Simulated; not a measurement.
# Co3Ir: relaxation and properties, part 4 of 4

This session takes Co3Ir and sets out to find the equilibrium cell and see whether it has a gap, which orbitals make up the states near it and how charge is shared.

DFT r2SCAN, scalar-relativistic, plane waves, PAW. The steps go on from the part before.

### 6 Electronic structure at the relaxed geometry

The input, input.yaml:

```yaml
crystal:
  lattice:
    - [3.6390158616, 0.0, 0.0]
    - [0.0, 3.6390158616, 0.0]
    - [0.0, 0.0, 3.6390158616]
  atoms:
    - { symbol: Co, position: [0.0, 0.5, 0.5], spin: 2.35 }
    - { symbol: Co, position: [0.5, 0.0, 0.5], spin: 2.35 }
    - { symbol: Co, position: [0.5, 0.5, 0.0], spin: 2.35 }
    - { symbol: Ir, position: [0.0, 0.0, 0.0], spin: 0.92 }
basis:
  ecutwfc: 500
kpoints:
  mp_grid: { grid: [12, 12, 12] }
  band_path:
    path:
      - [[0.0, 0.0, 0.0], [0.0, 0.5, 0.0], [0.5, 0.5, 0.0], [0.0, 0.0, 0.0], [0.5, 0.5, 0.5], [0.0, 0.5, 0.0]]
      - [[0.5, 0.5, 0.5], [0.5, 0.5, 0.0]]
    npoints: 14
hamiltonian:
  xc: r2scan
scf:
  occupations: { method: gaussian, width: 0.1 }
  n_extra_bands: 10
output:
  forces: true
  stress: true
  eigenvalues: true
  populations: true
  dos: { projected: true, de: 0.02, nscf_kmesh: { grid: [18, 18, 18] } }
  bader: true
  write_density: true
  write_potential: true
  elf: true
  volumetric_format: npy
magnetization:
  spin_polarized: true
checkpoint:
  read: start.run
  write: ck
  compress: false
  write_wavefunctions: false
  write_every: 100000
```

On the command line:

```
$ dft run input.yaml --threads 1 --pin off --max-ram 2560MiB --backend cpu --events-out ev --progress --plain --runs-dir out
```

The program printed:

```text
Warning: the band count 44 (scf.n_extra_bands) hosts the net moment |M| = 7.9700 μB (N_el = 68) but caps the reachable moment at 2·n_bands − N_el = 20.0000 μB, below the 46 bands that the automatic rule leaves for it — a moment growing past the seed, or the majority channel's smearing tail, pins there with fewer empty majority states than that count leaves; raise or omit scf.n_extra_bands unless the cap is intended
Warning: checkpoint.read: spin seed differs: saved 9232630f0520…, current d8fe27fff595…; the loaded state replaces the seed-built initial guess (but the starting_ns of a DFT+U solve that opens without the state's occupation matrices), so the run may converge into the producing seed's basin, or, where the symmetry group that follows from this deck's starting moments and starting_ns does not hold the saved magnetisation, lose that magnetisation at its first build. Where atoms have moved since the state was saved, this difference can also decide whether moments are moved with them. A self-consistent run of this deck without the state starts from its starting moments and, under a DFT+U term, its starting_ns
Warning: RAYON_NUM_THREADS=1 ignored (pool sized by the plan → 1); use --threads N
scf.n_extra_bands = 10 over 34 filled bands (N_el = 68.0): the run solves 44 bands
Engine: dft, aarch64-unknown-linux-gnu
Pseudopotentials: kind: paw
Pseudopotential: Co, paw, valence charge 17, recommended cutoff 500 eV (meta_gga), Co.paw
Pseudopotential: Ir, paw, valence charge 17, recommended cutoff 500 eV (meta_gga), Ir.paw
Functional definition: r2SCAN
  parameter k0 = 0.174
  parameter k1 = 0.065
  parameter a1 = 4.9479
  exchange = r2scan_x(k0 = k0, k1 = k1, a1 = a1)
  correlation = r2scan_c
Crystal: 4 atoms, lattice volume = 48.189 Å³
Basis set: ecut = 500 eV, 1237 PW (Γ), exchange–correlation on 108×108×108 points (64 copies of the dense FFT grid, shifted against one another)
Bands: 44, of which v1, the nominal top of the filled ones, is band 34 counted from 1 (33 counted from 0)
Symmetry: 48 space group operations
Space group: Pm-3m (ITA 221), of the structure as read, at distance tolerance 3.6e-5 Å
Magnetic group: BNS 221.92 (UNI 1594), of the structure as read, at distance tolerance 3.6e-5 Å
k-points: 84 of 1728
Non-local potential: Co, projectors of the file, l = 0: 3, l = 1: 2, l = 2: 3, l = 3: 1
Non-local potential: Ir, projectors of the file, l = 0: 3, l = 1: 2, l = 2: 2, l = 3: 1
PAW form: soft (Blöchl's): semilocal exchange-correlation on the pseudo side does not see the compensation charge
PAW frozen core: Co, regenerated for the run's functional (the file was generated under x = pbe(κ = 0.804, μ = 0.2195149727645171), c = pbe(β = 0.06672455060314922))
PAW frozen core: Ir, regenerated for the run's functional (the file was generated under x = pbe(κ = 0.804, μ = 0.2195149727645171), c = pbe(β = 0.06672455060314922))
PAW one-centre angular grid: Co, 590 points (default); XC on 160 Gauss nodes
PAW one-centre angular grid: Ir, 590 points (default); XC on 160 Gauss nodes
Initial density: read from a saved state, or passed on in memory by an earlier SCF of this step, an earlier step, the calling program or the single point that the run made first
Stability of the state it starts from, as read at its close in the collinear treatment: not read, because the mixer in use, unlike msr1, does not test its closes by its own steps (another_mixer); its run was given moments
Starting moments: Σ|m| = 7.97 μB on 4 of 4 sites; this step starts from the density that it was given
Initial wavefunctions: pseudopotential atomic-orbital guess
Functional: x = r2scan, c = r2scan; τ floored in thin density (d = 2e-4 eV/Å³)
iter 1 solved again at ethr=1.42e-8 eV; its pass at ethr=3.10e-3 eV (dr2=9.63e-6 eV) is discarded
SCF iter   1: F=—  HF=-27343.329288 eV  |F-HF|=—  |Δ(HF+E_count)|=         —  Δρ=8.89e-7 (↑1.68e-7 ↓8.89e-7)  dr2=1.56e-10  dr2_τ=5.24e-12  dr2_m=7.86e-11  M=6.976 μB ∫|m|=7.635 μB  β_m=1.20  ethr=1.42e-8  ⟨swp⟩=4.0  Hψ=49520  notcnv=0
eigensolver tolerance schedule: the retry pair's looser diagonalisation over-reported the residual by 61730.74 of it (diagonalisation noise at 0.39 of the residual, at the tolerance the schedule requests for it); recorded, not acted on — ethr = c·dr2/N_el stays at c = 1.0e-1
preconditioner: auto → Kerker (q_TF=auto, 2.889 Å⁻¹)  [metal: Δε(μ)=0.012 eV  Ē_g=8.643 eV  σ=0.100 eV  W_gap=0.07  n_scr=18 (ndim 8)  ℏωp=32.1 eV  f_vac=0.000  D(μ)=3.01/eV (n_scr^D=26)]
spin=Collinear: Kerker preconditioning applied to the charge; magnetization (m = ρ↑ − ρ↓) channel mixes plain (no charge-response kernel on spin).
SCF iter   2: F=-27343.329287 eV  HF=-27343.329287 eV  |F-HF|=9.46e-11  |Δ(HF+E_count)|=   2.07e-7  Δρ=6.54e-7 (↑3.73e-7 ↓6.54e-7)  dr2=1.82e-10  dr2_τ=8.27e-12  dr2_m=7.91e-11  M=6.976 μB ∫|m|=7.635 μB  ethr=1.00e-12  ⟨swp⟩=9.2  Hψ=42076  notcnv=0
SCF 1 converged in 2 iterations: F = -27343.329287 eV  dr2 = 1.82e-10
this state was not tested for a lower state beside it, because the mixer in use, unlike msr1, does not test its closes by its own steps (another_mixer; see scf.mixing.algorithm and scf.lower_state_search)
NSCF: frozen V_eff on 86 k-points
NSCF: frozen V_eff on 220 k-points
SCF converged after 2 iterations
Magnetization: 6.9760 μB (37.4880 up, 30.5120 down)
Absolute magnetization: 7.6366 μB (∫|ρ↑−ρ↓|, with the PAW one-centre terms)
Spin contamination: 0.1805 ħ² per cell (⟨S²⟩ above its minimum at these occupations)
Per-site moments (μB) at R_I (Å): [(2.135846854093694, 1.0614337769403914), (2.1358468540936943, 1.0614337769403914), (2.1358468540936957, 1.0614337769403914), (0.8385537726554986, 1.0614337769403914)]
Free energy (F): -27343.329287 eV
Harris-Foulkes:  -27343.329287 eV  (|F-HF|=9.46e-11)
Internal energy: -27343.314243 eV  (E = F + TS)
E sigma→0 (E₀):  -27343.321765 eV
Entropy (-TS):   -0.015045 eV (-3.761 meV/atom)
Fermi energy:    20.134715 eV
--- Per-component energies (eV) ---
  E_band       = -934.051644
  E_kinetic    = 1979.295282
  E_local      = -9823.345089  (includes V_loc(G=0)·N_el)
  E_nonlocal   = 1446.208614
  E_hartree    = 4090.362802
  E_xc         = -727.011231
  E_vxc        = -1021.320001  (∫ρ·V_xc dr)
  E_paw        = -13821.329764  (= ΣΔE_a)
  E_vpaw       = -1760.359515  (= ΣTr[D̂ρ^β])
  E_aug_tail   = 0.000093  (compensation charges beyond the density's cutoff)
  E_vtau       = 64.742364  (kinetic-family band-sum trace: ∫τ·v_τ [+ j·A + Jᵃ·Aᵃ] dr)
  E_ewald      = -10486.292439
  E_core_change = -1.202512  (= ΣΔE_core)
  E_smearing   = -0.015045  (= −TS)
  E_closure    = 0.000000  (closes the sum)
  Σ components = -27343.329287   (vs F -27343.329287, Δ=0.00e0)
--- Forces (eV/Å), atoms counted from 1 ---
  atom   1  Co    -0.00000000    -0.00000000     0.00000000
  atom   2  Co     0.00000000    -0.00000000     0.00000000
  atom   3  Co     0.00000000    -0.00000000    -0.00000000
  atom   4  Ir     0.00000000    -0.00000000     0.00000000
  max |Σ_I F_I| component: 3.95e-28 eV/Å
--- Stress (GPa, compression-positive) ---
        0.024045       0.000000       0.000000
       -0.000000       0.024045       0.000000
       -0.000000       0.000000       0.024045
  P = ⅓ Tr σ = 0.0240 GPa (0.240 kbar)
--- Band table (eV; the first three rows and the last of 168) ---
  k-point 0 ↑: bands = ["-80.6900", "-80.6575", "-80.6575", "-74.2320", "-42.5595", "-42.5595", "-42.5595", "-42.5098", "-42.5098", "-42.5098", "-42.3306", "-42.3306", "-42.3306", "-30.6050", "-30.6050", "-30.6050", "10.0841", "13.1162", "13.1162", "14.0874", "14.2365", "14.2365", "14.2365", "16.4609", "16.4609", "16.4609", "17.1662", "17.1662", "17.5225", "18.3811", "18.3811", "18.3811", "18.9859", "18.9859", "20.1755", "20.1755", "20.1755", "22.2038", "22.2038", "22.2038", "28.3200", "31.0275", "31.0275", "32.6549"]
  k-point 1 ↑: bands = ["-80.6895", "-80.6580", "-80.6575", "-74.2320", "-42.5583", "-42.5583", "-42.5579", "-42.5102", "-42.5102", "-42.5099", "-42.3323", "-42.3314", "-42.3314", "-30.6064", "-30.6051", "-30.6051", "10.1818", "13.1668", "13.1727", "14.1224", "14.2686", "14.2797", "14.2797", "16.4229", "16.4903", "16.4903", "17.1344", "17.1767", "17.4944", "18.2705", "18.2705", "18.3812", "18.9144", "18.9426", "19.8757", "19.8757", "20.1699", "21.7711", "22.6160", "22.6160", "28.5794", "30.8782", "31.3010", "32.6739"]
  k-point 2 ↑: bands = ["-80.6880", "-80.6594", "-80.6575", "-74.2320", "-42.5550", "-42.5550", "-42.5535", "-42.5113", "-42.5113", "-42.5102", "-42.3370", "-42.3334", "-42.3334", "-30.6103", "-30.6054", "-30.6054", "10.4690", "13.3118", "13.3275", "14.2247", "14.3628", "14.4088", "14.4088", "16.3125", "16.5778", "16.5778", "17.0430", "17.2062", "17.4098", "17.9477", "17.9477", "18.3814", "18.6886", "18.8237", "19.3375", "19.3375", "20.1550", "20.7926", "23.4938", "23.4938", "28.9750", "30.5164", "32.1036", "32.5151"]
  k-point 83 ↓: bands = ["-77.2583", "-77.2583", "-77.2583", "-73.6254", "-39.2513", "-39.1949", "-39.1949", "-39.1949", "-39.0408", "-39.0408", "-39.0408", "-39.0288", "-39.0288", "-29.8240", "-29.8240", "-29.8240", "14.1971", "14.1971", "14.1971", "15.0360", "17.8423", "17.8423", "18.6525", "18.9140", "18.9140", "18.9140", "19.1382", "19.1382", "19.1382", "19.3540", "19.3540", "19.3540", "21.3668", "21.3668", "21.3668", "21.4335", "21.4335", "21.8098", "21.8098", "21.8098", "26.2217", "28.2892", "28.2892", "28.2892"]
--- Löwdin populations: 4 sites ---
  site symbol       q [e]    m [muB]
     0     Co     16.6278     2.0924
     1     Co     16.6278     2.0924
     2     Co     16.6278     2.0924
     3     Ir     17.1790     0.9823
  spilling = 0.013788 (of n_electrons = 68.000000)
--- Bader charges: 4 sites ---
  site symbol  charge [e]  shift [e]    m [muB]
     0     Co      0.2861     0.0032     2.0707
     1     Co      0.2861     0.0032     2.0707
     2     Co      0.2861     0.0032     2.0707
     3     Ir     -0.8583     0.0096     0.7638
  estimated error of the sums over rays = 2.8e-4 e
```

It took 2.6 min on 1 thread of Arm Neoverse V1, shared host; peak memory 0.77 GiB.

start.run is the saved state of the run that this one goes on from.

Site by site:

| atom | moment in the atom's sphere (μB) | Löwdin electrons | Bader charge (e) | Bader volume (Å³) |
| --- | --- | --- | --- | --- |
| Co1 | 2.14 | 16.63 | +0.29 | 10.4 |
| Co2 | 2.14 | 16.63 | +0.29 | 10.4 |
| Co3 | 2.14 | 16.63 | +0.29 | 10.4 |
| Ir4 | 0.84 | 17.18 | -0.86 | 17.1 |

The Löwdin counts miss 0.94 of the 68 electrons, which the atomic orbitals do not span, so they are no charges.

bands.tsv at the labelled points (eV, zero at the Fermi level; the bands nearest the Fermi level):

```
point  band 37 up  band 30 dn  band 31 dn  band 38 up  band 32 dn  band 33 dn  band 34 dn  band 35 dn
    Γ        0.04        0.91        0.91        2.07        1.74        1.81        1.81        1.81
    X       -1.73       -0.41       -0.41       -0.04       -0.20        0.49        0.56        0.91
    M       -0.14       -0.40       -0.15       -0.14        0.02        0.02        0.21        0.21
    Γ        0.04        0.91        0.91        2.07        1.74        1.81        1.81        1.81
    R       -0.55       -0.78       -0.78       -0.53       -0.78        1.23        1.23        1.23
    X       -1.73       -0.41       -0.41       -0.04       -0.20        0.49        0.56        0.91
    R       -0.55       -0.78       -0.78       -0.53       -0.78        1.23        1.23        1.23
    M       -0.14       -0.40       -0.15       -0.14        0.02        0.02        0.21        0.21
```

Counts of states by energy window (eV from the Fermi level), total and by projection:

```
from  to  total  Co 4s  Co 3d  Ir 5d
  -8  -7   0.64   0.33   0.05   0.04
  -7  -6   2.03   0.60   0.68   0.54
  -6  -5   4.30   0.49   2.25   1.32
  -5  -4   5.15   0.23   3.19   1.54
  -4  -3   8.01   0.23   6.06   1.42
  -3  -2   4.58   0.12   3.67   0.52
  -2  -1   7.06   0.19   4.65   1.91
  -1   0   3.62   0.20   2.45   0.81
   0   1   4.01   0.17   3.14   0.54
   1   2   3.81   0.18   2.69   0.68
   2   3   1.15   0.24   0.38   0.15
   3   4   1.05   0.20   0.21   0.14
   4   5   0.88   0.17   0.12   0.08
   5   6   0.71   0.11   0.07   0.04
```

Below -8 eV lie 33 or so more states.

Density in a lattice plane of the grid's cell (edges 3.64 and 3.64 Å, at 0.000 of the third edge), which holds Co and Ir.

Ten even steps from '0' (0.16 e/Å³) to '9' (47.62 e/Å³):
```
111100000000000000000111
111100000000000000000111
110000000000000000000001
000000000000000000000000
000000000000000000000000
000000000000000000000000
000000000001110000000000
000000000013331000000000
000000000136763100000000
000000000148984100000000
000000000136763100000000
000000000013331000000000
000000000001110000000000
000000000000000000000000
000000000000000000000000
000000000000000000000000
110000000000000000000001
111100000000000000000111
111100000000000000000111
111100000000000000000111
```
Columns run along the first of these edges and rows up along the second, over one cell in 24 and 20 even steps from the bottom left corner. Atoms in the plane (fractional): Co at (0.50, 0.50), Ir at (0.00, 0.00).

ELF in the same plane.

Ten even steps from '0' (0.12) to '9' (0.98):
```
345654211222222211245654
566653222221112222235666
665542222211111222224556
544322222100000122222344
222222211000000011222222
111222110001110001122211
112221001134443110012221
222210001367776310001222
222110002589998520001122
222100003699999630000122
222110002589998520001122
222210001367776310001222
112221001134443110012221
111222110001110001122211
222222211000000011222222
544322222100000122222344
665542222211111222224556
566653222221112222235666
345654211222222211245654
135664211122222111246653
```
Columns run along the first of these edges and rows up along the second, over one cell in 24 and 20 even steps from the bottom left corner. Atoms in the plane (fractional): Co at (0.50, 0.50), Ir at (0.00, 0.00).

Both are smooth fields of the valence electrons: close to the nuclei they are not physical.

Spin density (up less down) in a lattice plane of the grid's cell (edges 3.64 and 3.64 Å, at 0.000 of the third edge), which holds Co and Ir.

Ten even steps from '0' (-0.04 e/Å³) to '9' (7.85 e/Å³):
```
000000000000000000000000
000000000000000000000000
000000000000000000000000
000000000000000000000000
000000000000000000000000
000000000000000000000000
000000000001110000000000
000000000013331000000000
000000000136763100000000
000000001248984210000000
000000000136763100000000
000000000013331000000000
000000000001110000000000
000000000000000000000000
000000000000000000000000
000000000000000000000000
000000000000000000000000
000000000000000000000000
000000000000000000000000
000000000000000000000000
```
Columns run along the first of these edges and rows up along the second, over one cell in 24 and 20 even steps from the bottom left corner. Atoms in the plane (fractional): Co at (0.50, 0.50), Ir at (0.00, 0.00).

### 7 Summary of results

This closing draws on all 4 parts. Changes of volume or cell count from the first structure of part 1.

| quantity | value |
| --- | --- |
| relaxed cell | a = 3.639 Å, b = 3.639 Å, c = 3.639 Å, α = 90.00°, β = 90.00°, γ = 90.00° |
| space group (0.01 Å) | Pm-3m (No. 221) |
| volume | 12.05 Å³/atom |
| formation energy (elements from runs with the same settings, not shown) | -0.00 eV/atom |
| total moment | 6.98 μB/cell |
| gap | none (metal) |
| states at the Fermi level | 3.24 per eV per cell |
| Bader charges | Co +0.29, Ir -0.86 e |
| step 5, run with xc_grid 4 (against step 4) | 0.0 meV/atom |

In words: The cell grew by 4.8 % in volume on relaxing. Bands cross the Fermi level: a metal at this level of theory. Of the projected weight within 0.25 eV of the Fermi level, the largest part is Co 3d (70 %). Charge transfer between the atoms is moderate (Bader charges up to 0.9 e). The magnetic state reached may not be the lowest one. These runs have no spin-orbit coupling; with Ir it would split and shift bands.
